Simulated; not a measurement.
# C2H6GeS: a spread of methods and bases

Aim: run C2H6GeS under a spread of inputs, and see what each costs and gives.

Computed with an electronic-structure code, Gaussian basis. Level: the settings change from run to run.

**1. The geometry**

The structure was relaxed beforehand with PBE0-D4 in a triple-zeta def2 set.

SMILES `C=C[S][GeH3]`, 10 atoms, charge 0, spin multiplicity 1.

Atoms are counted from 1 here; the program's logs count them from 0.

Bond lengths: C1–C2 1.327 Å, C1–H5 1.084 Å, C1–H6 1.084 Å, C2–S3 1.758 Å, C2–H7 1.087 Å, S3–Ge4 2.222 Å, Ge4–H8 1.533 Å, Ge4–H9 1.537 Å, Ge4–H10 1.538 Å. Angles: C2–C1–H5 121.9°, C2–C1–H6 120.3°, H5–C1–H6 117.8°, C1–C2–S3 123.0°, C1–C2–H7 120.7°, S3–C2–H7 116.2°, C2–S3–Ge4 99.4°, S3–Ge4–H8 106.0°, S3–Ge4–H9 110.7°, S3–Ge4–H10 108.4°, H8–Ge4–H9 110.8°, H8–Ge4–H10 111.2°, H9–Ge4–H10 109.7°.

**2. B97/cc-pVDZ**

Set apart from the defaults: atoms shaken by 0.08 Å.

Input file in.yaml:

```yaml
crystal:
  periodic: [false, false, false]
  atoms:
    - {symbol: C, position_ang: [-1.268930, 1.921656, 0.405723]}
    - {symbol: C, position_ang: [-0.181099, 1.114399, -0.024097]}
    - {symbol: S, position_ang: [-0.252562, -0.147673, -1.341995]}
    - {symbol: Ge, position_ang: [0.785922, -1.829923, -0.346335]}
    - {symbol: H, position_ang: [-1.985279, 1.885316, -0.065853]}
    - {symbol: H, position_ang: [-1.053743, 2.591120, 1.274930]}
    - {symbol: H, position_ang: [0.872373, 1.023763, 0.572880]}
    - {symbol: H, position_ang: [1.187301, -2.789504, -1.569502]}
    - {symbol: H, position_ang: [0.041450, -2.646266, 0.739714]}
    - {symbol: H, position_ang: [2.226388, -1.381212, 0.274989]}
basis:
  gaussian: {orbitals: cc-pVDZ}
hamiltonian: {xc: {name: B97}}
output: {forces: true}
```

On the command line:

```console
$ dft run in.yaml --threads 4 --pin off --events-out ev --progress --plain --max-ram 10444MiB
```

What it wrote:

```text
Functional definition: B97
  name "B97"
  cite "Becke, J. Chem. Phys. 107, 8554 (1997) doi:10.1063/1.475007"
  parameter cx = 0.1943
  parameter cx0 = 0.8094
  parameter cx1 = 0.5073
  parameter cx2 = 0.7481
  parameter css0 = 0.1737
  parameter css1 = 2.3487
  parameter css2 = -2.4868
  parameter cos0 = 0.9454
  parameter cos1 = 0.7471
  parameter cos2 = -4.5961
  exchange = spin_sum(e_x_unif_s*poly(b97_u_x, cx0, cx1, cx2)) + cx*exact_x
  correlation = spin_sum(e_c_pw_same_spin*poly(b97_u_same, css0, css1, css2))
      + integral(e_c_pw_opposite_spin*poly(b97_u_opposite, cos0, cos1, cos2))
1041 factors; integrals over basis functions are off by at most 1.4e-3 eV
mean field evaluation 1: about -69511.6495 eV, gradient 4.5e1 eV
mean field evaluation 2: about -69505.1813 eV, gradient 6.1e1 eV
mean field evaluation 4: about -69517.0202 eV, gradient 7.6e0 eV
mean field evaluation 8: about -69517.2311 eV, gradient 3.7e-1 eV
mean field evaluation 16: about -69517.2316 eV, gradient 8.3e-5 eV
mean field -69517.23163098 eV, -2554.7111419666 hartree, gradient 8.3e-5 eV, S^2 0.000000; 0 other end points of the search recorded, 0 dependent functions left out
the calculation of the forces begins
reference -69517.23165509 eV, -2554.7111428524 hartree; 33, 33 occupied and 70, 70 virtual orbitals, 1041 factors
Total energy: -69517.23165509 eV, -2554.7111428524 hartree
Atom 0 at    -1.268930     1.921656     0.405723 Å, force    17.812376    -1.214015     8.173592 eV/Å
Atom 1 at    -0.181099     1.114399    -0.024097 Å, force    -0.103948     0.628048     2.578514 eV/Å
Atom 2 at    -0.252562    -0.147673    -1.341995 Å, force    -0.472649     1.029957     0.129391 eV/Å
Atom 3 at     0.785922    -1.829923    -0.346335 Å, force     1.942532    -0.947012    -0.195680 eV/Å
Atom 4 at    -1.985279     1.885316    -0.065853 Å, force   -14.487869    -0.379755    -8.824681 eV/Å
Atom 5 at    -1.053743     2.591120     1.274930 Å, force    -0.471923    -0.397888    -0.821496 eV/Å
Atom 6 at     0.872373     1.023763     0.572880 Å, force    -2.546284     0.665058    -1.265500 eV/Å
Atom 7 at     1.187301    -2.789504    -1.569502 Å, force    -0.397914     0.466781     0.643138 eV/Å
Atom 8 at     0.041450    -2.646266     0.739714 Å, force    -0.182190     0.217849    -0.083985 eV/Å
Atom 9 at     2.226388    -1.381212     0.274989 Å, force    -1.092131    -0.069023    -0.333292 eV/Å
Dipole moment:     0.018153    -0.007999     0.264828 e Å
```

Wall time 2 s (4 threads of Intel Xeon 6975P-C, shared host).

Largest force 19.636 eV/Å, dipole 1.28 D.

**3. PBE0-DH/cc-pVTZ**

Set apart from the defaults: multiplicity 3, atoms shaken by 0.15 Å, relativity set to none, high accuracy.

Input file in.yaml:

```yaml
crystal:
  periodic: [false, false, false]
  atoms:
    - {symbol: C, position_ang: [-1.293484, 2.175049, 0.485253]}
    - {symbol: C, position_ang: [0.050127, 1.140721, 0.222290]}
    - {symbol: S, position_ang: [-0.358870, -0.090879, -1.261342]}
    - {symbol: Ge, position_ang: [0.662704, -1.765609, -0.227011]}
    - {symbol: H, position_ang: [-2.398925, 1.780535, -0.172458]}
    - {symbol: H, position_ang: [-0.987992, 2.767876, 1.214999]}
    - {symbol: H, position_ang: [1.015061, 0.987252, 0.491878]}
    - {symbol: H, position_ang: [1.122570, -2.707281, -1.264910]}
    - {symbol: H, position_ang: [0.047444, -2.267135, 0.830936]}
    - {symbol: H, position_ang: [2.408304, -1.114735, 0.135348]}
basis:
  gaussian: {orbitals: cc-pVTZ}
magnetization: {spin_polarized: true, initial_magnetization: 2}
hamiltonian: {xc: {name: PBE0-DH}, pseudopotentials: {relativity: none}}
accuracy: high
```

Same command.

What it wrote:

```text
Functional definition: PBE0-DH
  name "PBE0-DH"
  cite "Brémond & Adamo, J. Chem. Phys. 135, 024106 (2011) doi:10.1063/1.3604569"
  cite "Perdew, Burke & Ernzerhof, Phys. Rev. Lett. 77, 3865 (1996) doi:10.1103/PhysRevLett.77.3865"
  parameter a = 1/2
  parameter c = 1/8
  exchange = (1 - a)*pbe_x + a*exact_x
  correlation = (1 - c)*pbe_c + c*(mp2_os + mp2_ss)
3867 factors; integrals over basis functions are off by at most 1.1e-8 eV
mean field evaluation 1: about -69495.7980 eV, gradient 2.5e1 eV
mean field evaluation 2: about -69495.9456 eV, gradient 2.5e1 eV
mean field evaluation 4: about -69500.1492 eV, gradient 3.8e0 eV
mean field evaluation 8: about -69500.4293 eV, gradient 1.0e0 eV
mean field evaluation 16: about -69500.4742 eV, gradient 1.0e-2 eV
mean field evaluation 32: about -69500.4742 eV, gradient 3.1e-6 eV
mean field -69500.47420303 eV, -2554.0953178480 hartree, gradient 6.6e-8 eV, S^2 2.019796; 0 other end points of the search recorded, 0 dependent functions left out
16 core orbitals not correlated: weight in the atoms' cores, before any rotation towards them, 1.000 or more for the frozen orbitals, at most 0.000 for the correlated occupied ones
reference -69500.47420516 eV, -2554.0953179261 hartree; 18, 16 occupied and 187, 189 virtual orbitals, 3867 factors
second order -22.90015823 eV of doubles, -0.00000000 eV of singles
Total energy: -69503.33672494 eV, -2554.2005135877 hartree
```

Wall time 15 s (4 threads of Intel Xeon 6975P-C, shared host); peak memory 1.7 GiB.

⟨S²⟩ 2.020.

**4. B97M-V/aug-cc-pVDZ**

Set apart from the defaults: charge +1, multiplicity 2, atoms shaken by 0.03 Å, relativity set to none, high accuracy.

Input file in.yaml:

```yaml
crystal:
  periodic: [false, false, false]
  atoms:
    - {symbol: C, position_ang: [-1.111645, 1.824982, 0.490251]}
    - {symbol: C, position_ang: [-0.174821, 1.012646, 0.082274]}
    - {symbol: S, position_ang: [-0.288397, -0.069744, -1.246637]}
    - {symbol: Ge, position_ang: [0.813916, -1.834849, -0.379048]}
    - {symbol: H, position_ang: [-2.065538, 1.836696, -0.063612]}
    - {symbol: H, position_ang: [-1.000806, 2.586438, 1.240211]}
    - {symbol: H, position_ang: [0.769907, 1.006530, 0.636433]}
    - {symbol: H, position_ang: [1.017001, -2.743251, -1.537198]}
    - {symbol: H, position_ang: [0.007587, -2.449918, 0.748180]}
    - {symbol: H, position_ang: [2.131353, -1.300875, 0.123524]}
basis:
  gaussian: {orbitals: aug-cc-pVDZ}
total_charge: 1
magnetization: {spin_polarized: true, initial_magnetization: 1}
hamiltonian: {xc: {name: B97M-V}, pseudopotentials: {relativity: none}}
accuracy: high
output: {forces: true}
```

Launched as before.

What it wrote:

```text
Functional definition: B97M-V
  name "B97M-V"
  cite "Mardirossian & Head-Gordon, J. Chem. Phys. 142, 074111 (2015) doi:10.1063/1.4907719"
  cite "Becke, J. Chem. Phys. 107, 8554 (1997) doi:10.1063/1.475007"
  cite "Vydrov & Van Voorhis, J. Chem. Phys. 133, 244103 (2010) doi:10.1063/1.3521275"
  # Of w^i u^j: cxij and so on, Table III.
  parameter cx00 = 1.000
  parameter cx01 = 1.308
  parameter cx02 = 1.901
  parameter cx10 = 0.416
  parameter cx11 = 3.070
  parameter css00 = 1.000
  parameter css02 = -1.855
  parameter css10 = -5.668
  parameter css32 = -20.497
  parameter css42 = -20.364
  parameter cos00 = 1.000
  parameter cos01 = 1.573
  parameter cos03 = -6.298
  parameter cos10 = 2.535
  parameter cos32 = -6.427
  parameter b = 6.0
  parameter c = 0.01
  gx(w, u) = cx00 + cx01*u + cx02*u^2 + (cx10 + cx11*u)*w
  gss(w, u) = css00 + css02*u^2 + css10*w + (css32*w^3 + css42*w^4)*u^2
  gos(w, u) = cos00 + cos01*u + cos03*u^3 + cos10*w + cos32*w^3*u^2
  exchange = spin_sum(e_x_unif_s*gx(b97_w, b97_u_x))
  correlation = spin_sum(e_c_pw_mod_same_spin*gss(b97_w, b97_u_same))
      + integral(e_c_pw_mod_opposite_spin*gos(b97_w_opposite, b97_u_opposite)) + vv10(b, c)
3265 factors; integrals over basis functions are off by at most 4.4e-9 eV
mean field evaluation 1: about -69486.4476 eV, gradient 5.4e1 eV
mean field evaluation 2: about -69387.8677 eV, gradient 1.1e2 eV
mean field evaluation 4: about -69501.8828 eV, gradient 1.0e1 eV
mean field evaluation 8: about -69502.6156 eV, gradient 1.3e-1 eV
mean field evaluation 16: about -69502.6161 eV, gradient 3.4e-4 eV
mean field -69502.61606236 eV, -2554.1740297264 hartree, gradient 6.1e-8 eV, S^2 0.759722; 0 other end points of the search recorded, 0 dependent functions left out
the calculation of the forces begins
reference -69502.61608439 eV, -2554.1740305359 hartree; 33, 32 occupied and 130, 131 virtual orbitals, 3265 factors
Total energy: -69502.61608439 eV, -2554.1740305359 hartree
Atom 0 at    -1.111645     1.824982     0.490251 Å, force    -3.632185     2.235436    -0.840075 eV/Å
Atom 1 at    -0.174821     1.012646     0.082274 Å, force     3.410598    -1.867995    -0.102690 eV/Å
Atom 2 at    -0.288397    -0.069744    -1.246637 Å, force    -0.928421     0.544229     0.016831 eV/Å
Atom 3 at     0.813916    -1.834849    -0.379048 Å, force     0.914516    -0.794907     0.424427 eV/Å
Atom 4 at    -2.065538     1.836696    -0.063612 Å, force     0.255025     0.062934     0.462981 eV/Å
Atom 5 at    -1.000806     2.586438     1.240211 Å, force     0.248084    -0.051195     0.535010 eV/Å
Atom 6 at     0.769907     1.006530     0.636433 Å, force    -0.054950    -0.316604    -0.107325 eV/Å
Atom 7 at     1.017001    -2.743251    -1.537198 Å, force    -0.073376    -0.358382    -0.637499 eV/Å
Atom 8 at     0.007587    -2.449918     0.748180 Å, force    -0.405788     0.188371     0.089333 eV/Å
Atom 9 at     2.131353    -1.300875     0.123524 Å, force     0.266497     0.358112     0.159006 eV/Å
Dipole moment:    -0.275611     0.670045     0.276793 e Å
```

Wall time 31 s (4 threads of Intel Xeon 6975P-C, shared host); peak memory 1.6 GiB.

Largest force 4.347 eV/Å, ⟨S²⟩ 0.760.

**5. wB97X/aug-cc-pVTZ**

Set apart from the defaults: charge -1, multiplicity 2, atoms shaken by 0.15 Å.

Input file in.yaml:

```yaml
crystal:
  periodic: [false, false, false]
  atoms:
    - {symbol: C, position_ang: [-1.155275, 1.926581, 0.443367]}
    - {symbol: C, position_ang: [0.028349, 0.956315, 0.380418]}
    - {symbol: S, position_ang: [0.002683, -0.210165, -1.395536]}
    - {symbol: Ge, position_ang: [0.625650, -1.943228, -0.227778]}
    - {symbol: H, position_ang: [-2.266155, 1.980622, -0.156086]}
    - {symbol: H, position_ang: [-1.063655, 2.622092, 1.015989]}
    - {symbol: H, position_ang: [0.947778, 0.982285, 0.647432]}
    - {symbol: H, position_ang: [0.961369, -2.697319, -1.739009]}
    - {symbol: H, position_ang: [0.017372, -2.579033, 0.473708]}
    - {symbol: H, position_ang: [2.144790, -1.162937, 0.307713]}
basis:
  gaussian: {orbitals: aug-cc-pVTZ}
total_charge: -1
magnetization: {spin_polarized: true, initial_magnetization: 1}
hamiltonian: {xc: {name: wB97X}}
output: {forces: true}
```

The command is unchanged.

What it wrote:

```text
Functional definition: wB97X
  name "wB97X"
  cite "Chai & Head-Gordon, J. Chem. Phys. 128, 084106 (2008) doi:10.1063/1.2834918"
  cite "Becke, J. Chem. Phys. 107, 8554 (1997) doi:10.1063/1.475007"
  parameter omega = 0.3/bohr
  parameter cx = 0.157706
  parameter cx1 = 0.726479
  parameter cx2 = 1.04760
  parameter cx3 = -5.70635
  parameter cx4 = 13.2794
  parameter css1 = -4.33879
  parameter css2 = 18.2308
  parameter css3 = -31.7430
  parameter css4 = 17.2901
  parameter cos1 = 2.37031
  parameter cos2 = -11.3995
  parameter cos3 = 6.58405
  parameter cos4 = -3.78132
  # The coefficients of nought are those of the uniform gas.
  exchange = spin_sum(e_x_unif_sr(omega)*poly(b97_u_x, 1 - cx, cx1, cx2, cx3, cx4)) + cx*exact_x_sr(omega)
      + exact_x_lr(omega)
  correlation = spin_sum(e_c_pw_same_spin*poly(b97_u_same, 1, css1, css2, css3, css4))
      + integral(e_c_pw_opposite_spin*poly(b97_u_opposite, 1, cos1, cos2, cos3, cos4))
1596 factors; their error is unknown
555 factors; integrals over basis functions are off by at most 2.5e-5 eV
mean field evaluation 1: about -69516.6056 eV, gradient 2.7e1 eV
mean field evaluation 2: about -69517.0069 eV, gradient 2.6e1 eV
mean field evaluation 4: about -69520.2065 eV, gradient 1.1e0 eV
mean field evaluation 8: about -69520.2226 eV, gradient 1.8e-1 eV
mean field evaluation 16: about -69520.3776 eV, gradient 3.6e-3 eV
mean field evaluation 32: about -69519.6672 eV, gradient 3.7e0 eV
mean field -69520.37756649 eV, -2554.8267529640 hartree, gradient 7.9e-6 eV, S^2 0.765526; 4 other end points of the search recorded, 0 dependent functions left out
the calculation of the forces begins
reference -69520.37752139 eV, -2554.8267513066 hartree; 34, 33 occupied and 305, 306 virtual orbitals, 1596 factors
Total energy: -69520.37752139 eV, -2554.8267513066 hartree
Atom 0 at    -1.155275     1.926581     0.443367 Å, force    -0.541783    -9.285758    -7.711843 eV/Å
Atom 1 at     0.028349     0.956315     0.380418 Å, force   -10.597252    -0.347663    -4.152062 eV/Å
Atom 2 at     0.002683    -0.210165    -1.395536 Å, force    -0.497146     1.505082     2.108528 eV/Å
Atom 3 at     0.625650    -1.943228    -0.227778 Å, force    12.538829    11.755404   -13.753957 eV/Å
Atom 4 at    -2.266155     1.980622    -0.156086 Å, force     3.652451    -0.998937     1.566052 eV/Å
Atom 5 at    -1.063655     2.622092     1.015989 Å, force     1.141162     8.350794     6.740728 eV/Å
Atom 6 at     0.947778     0.982285     0.647432 Å, force     6.046192     1.040454     1.875073 eV/Å
Atom 7 at     0.961369    -2.697319    -1.739009 Å, force     0.021695    -0.103781     1.931408 eV/Å
Atom 8 at     0.017372    -2.579033     0.473708 Å, force    -9.918916   -10.156334    11.649689 eV/Å
Atom 9 at     2.144790    -1.162937     0.307713 Å, force    -1.845232    -1.759262    -0.253617 eV/Å
Dipole moment:     0.380786    -1.238435     0.189534 e Å
```

Wall time 62 s (4 threads of Intel Xeon 6975P-C, shared host); peak memory 2.8 GiB.

Largest force 22.013 eV/Å, ⟨S²⟩ 0.766.

**6. BLYP/def2-TZVPP**

Options: D3(BJ) dispersion, the search for lower states set to light.

Input file in.yaml:

```yaml
crystal:
  periodic: [false, false, false]
  atoms:
    - {symbol: C, position_ang: [-1.133200, 1.877628, 0.436415]}
    - {symbol: C, position_ang: [-0.170272, 1.028951, 0.101087]}
    - {symbol: S, position_ang: [-0.309131, -0.093334, -1.245326]}
    - {symbol: Ge, position_ang: [0.805680, -1.817596, -0.395307]}
    - {symbol: H, position_ang: [-2.094929, 1.879573, -0.063384]}
    - {symbol: H, position_ang: [-0.970709, 2.607069, 1.221216]}
    - {symbol: H, position_ang: [0.787002, 1.045023, 0.615242]}
    - {symbol: H, position_ang: [1.021167, -2.794040, -1.557254]}
    - {symbol: H, position_ang: [0.001610, -2.480981, 0.733896]}
    - {symbol: H, position_ang: [2.146082, -1.303494, 0.156316]}
basis:
  gaussian: {orbitals: def2-TZVPP}
hamiltonian: {xc: {name: BLYP}, dispersion: d3bj}
scf: {lower_state_search: light}
output: {forces: true}
```

The command is unchanged.

What it wrote:

```text
Functional definition: BLYP
  name "BLYP"
  cite "Becke, Phys. Rev. A 38, 3098 (1988) doi:10.1103/PhysRevA.38.3098"
  cite "Lee, Yang & Parr, Phys. Rev. B 37, 785 (1988) doi:10.1103/PhysRevB.37.785"
  parameter beta = 0.0042
  parameter a = 0.04918
  parameter b = 0.132
  parameter c = 0.2533
  parameter d = 0.349
  exchange = b88_x(beta = beta)
  correlation = lyp_c(a = a, b = b, c = c, d = d)
1356 factors; their error is unknown
mean field evaluation 1: about -69511.6170 eV, gradient 8.1e1 eV
mean field evaluation 2: about -69410.5867 eV, gradient 1.8e2 eV
mean field evaluation 4: about -69525.1004 eV, gradient 2.4e1 eV
mean field evaluation 8: about -69526.5253 eV, gradient 2.6e-1 eV
mean field evaluation 16: about -69526.4983 eV, gradient 8.3e-3 eV
mean field -69526.49826105 eV, -2555.0516843405 hartree, gradient 4.2e-5 eV, S^2 0.000000; 0 other end points of the search recorded, 0 dependent functions left out
the calculation of the forces begins
reference -69526.49864070 eV, -2555.0516982924 hartree; 33, 33 occupied and 203, 203 virtual orbitals, 1356 factors
Total energy: -69527.00598536 eV, -2555.0703428645 hartree
Atom 0 at    -1.133200     1.877628     0.436415 Å, force    -0.380707     0.375087     0.175280 eV/Å
Atom 1 at    -0.170272     1.028951     0.101087 Å, force     0.376730    -0.102614     0.111954 eV/Å
Atom 2 at    -0.309131    -0.093334    -1.245326 Å, force    -0.261561     0.050742    -0.591936 eV/Å
Atom 3 at     0.805680    -1.817596    -0.395307 Å, force     0.184202    -0.291279     0.103998 eV/Å
Atom 4 at    -2.094929     1.879573    -0.063384 Å, force    -0.132666     0.020180    -0.042127 eV/Å
Atom 5 at    -0.970709     2.607069     1.221216 Å, force    -0.005283     0.114618     0.094110 eV/Å
Atom 6 at     0.787002     1.045023     0.615242 Å, force     0.122148    -0.009354     0.067042 eV/Å
Atom 7 at     1.021167    -2.794040    -1.557254 Å, force     0.028305    -0.114021    -0.118339 eV/Å
Atom 8 at     0.001610    -2.480981     0.733896 Å, force    -0.078672    -0.083511     0.132415 eV/Å
Atom 9 at     2.146082    -1.303494     0.156316 Å, force     0.147505     0.040152     0.067603 eV/Å
Dipole moment:     0.118446    -0.061701     0.186024 e Å
```

It took 1.8 s on 4 threads of Intel Xeon 6975P-C, shared host.

Largest force 0.649 eV/Å, dipole 1.10 D.

**7. B97/def2-SVP**

Options: a grid of angular degree 23, the search for lower states set to off.

in.yaml: that of step 6 with these lines changed.

```diff
@@ -14,5 +14,4 @@
 basis:
-  gaussian: {orbitals: def2-TZVPP}
-hamiltonian: {xc: {name: BLYP}, dispersion: d3bj}
-scf: {lower_state_search: light}
-output: {forces: true}
+  gaussian: {orbitals: def2-SVP, final_grid: {core_spheres: 8, valence_spheres: 7, degree: 23}}
+hamiltonian: {xc: {name: B97}}
+scf: {lower_state_search: off}
```

Same command.

What it wrote:

```text
Functional definition: B97
  name "B97"
  cite "Becke, J. Chem. Phys. 107, 8554 (1997) doi:10.1063/1.475007"
  parameter cx = 0.1943
  parameter cx0 = 0.8094
  parameter cx1 = 0.5073
  parameter cx2 = 0.7481
  parameter css0 = 0.1737
  parameter css1 = 2.3487
  parameter css2 = -2.4868
  parameter cos0 = 0.9454
  parameter cos1 = 0.7471
  parameter cos2 = -4.5961
  exchange = spin_sum(e_x_unif_s*poly(b97_u_x, cx0, cx1, cx2)) + cx*exact_x
  correlation = spin_sum(e_c_pw_same_spin*poly(b97_u_same, css0, css1, css2))
      + integral(e_c_pw_opposite_spin*poly(b97_u_opposite, cos0, cos1, cos2))
these checks for a lower state are left out or cut short: stability, starts, cluster_reference, orbital_swaps, neighbouring_geometries, increment
1073 factors; integrals over basis functions are off by at most 1.5e-3 eV
mean field evaluation 1: about -69502.6711 eV, gradient 4.6e1 eV
mean field evaluation 2: about -69497.5228 eV, gradient 6.1e1 eV
mean field evaluation 4: about -69507.9591 eV, gradient 4.3e0 eV
mean field evaluation 8: about -69508.0714 eV, gradient 7.3e-2 eV
mean field evaluation 16: about -69508.0714 eV, gradient 1.9e-5 eV
mean field -69508.07144202 eV, -2554.3745112311 hartree, gradient 3.3e-6 eV, S^2 0.000000; 0 other end points of the search recorded, 0 dependent functions left out
reference -69508.07146650 eV, -2554.3745121307 hartree; 33, 33 occupied and 75, 75 virtual orbitals, 1073 factors
Total energy: -69508.07146650 eV, -2554.3745121307 hartree
Checks for a lower state left out: stability, starts, cluster_reference, orbital_swaps, neighbouring_geometries, increment
```

Run time: 0.5 s. Hardware: 4 threads of Intel Xeon 6975P-C, shared host.

**8. BLYP/ANO-RCC-VTZP**

This run has coordinates scaled by 0.96, D3(BJ) with three-body dispersion.

Input file in.yaml:

```yaml
crystal:
  periodic: [false, false, false]
  atoms:
    - {symbol: C, position_ang: [-1.087872, 1.802523, 0.418958]}
    - {symbol: C, position_ang: [-0.163461, 0.987793, 0.097043]}
    - {symbol: S, position_ang: [-0.296766, -0.089601, -1.195513]}
    - {symbol: Ge, position_ang: [0.773453, -1.744892, -0.379495]}
    - {symbol: H, position_ang: [-2.011132, 1.804391, -0.060848]}
    - {symbol: H, position_ang: [-0.931880, 2.502786, 1.172367]}
    - {symbol: H, position_ang: [0.755522, 1.003223, 0.590632]}
    - {symbol: H, position_ang: [0.980320, -2.682278, -1.494964]}
    - {symbol: H, position_ang: [0.001546, -2.381742, 0.704540]}
    - {symbol: H, position_ang: [2.060239, -1.251354, 0.150063]}
basis:
  gaussian: {orbitals: ANO-RCC-VTZP}
hamiltonian: {xc: {name: BLYP}, dispersion: d3bjatm}
```

Launched as before.

What it wrote:

```text
Functional definition: BLYP
  name "BLYP"
  cite "Becke, Phys. Rev. A 38, 3098 (1988) doi:10.1103/PhysRevA.38.3098"
  cite "Lee, Yang & Parr, Phys. Rev. B 37, 785 (1988) doi:10.1103/PhysRevB.37.785"
  parameter beta = 0.0042
  parameter a = 0.04918
  parameter b = 0.132
  parameter c = 0.2533
  parameter d = 0.349
  exchange = b88_x(beta = beta)
  correlation = lyp_c(a = a, b = b, c = c, d = d)
1555 factors; their error is unknown
mean field evaluation 1: about -70136.1869 eV, gradient 8.3e1 eV
mean field evaluation 2: about -70041.0968 eV, gradient 1.8e2 eV
mean field evaluation 4: about -70150.2759 eV, gradient 2.4e1 eV
mean field evaluation 8: about -70151.7094 eV, gradient 2.5e-1 eV
mean field evaluation 16: about -70151.6497 eV, gradient 3.3e-4 eV
mean field -70151.64970318 eV, -2578.0255760957 hartree, gradient 6.8e-5 eV, S^2 0.000000; 0 other end points of the search recorded, 0 dependent functions left out
reference -70151.65015750 eV, -2578.0255927919 hartree; 33, 33 occupied and 188, 188 virtual orbitals, 1555 factors
Total energy: -70152.17583220 eV, -2578.0449109809 hartree
Relativity: scalar
```

It took 3.4 s on 4 threads of Intel Xeon 6975P-C, shared host.

(Part 1 of 2 ends here.)
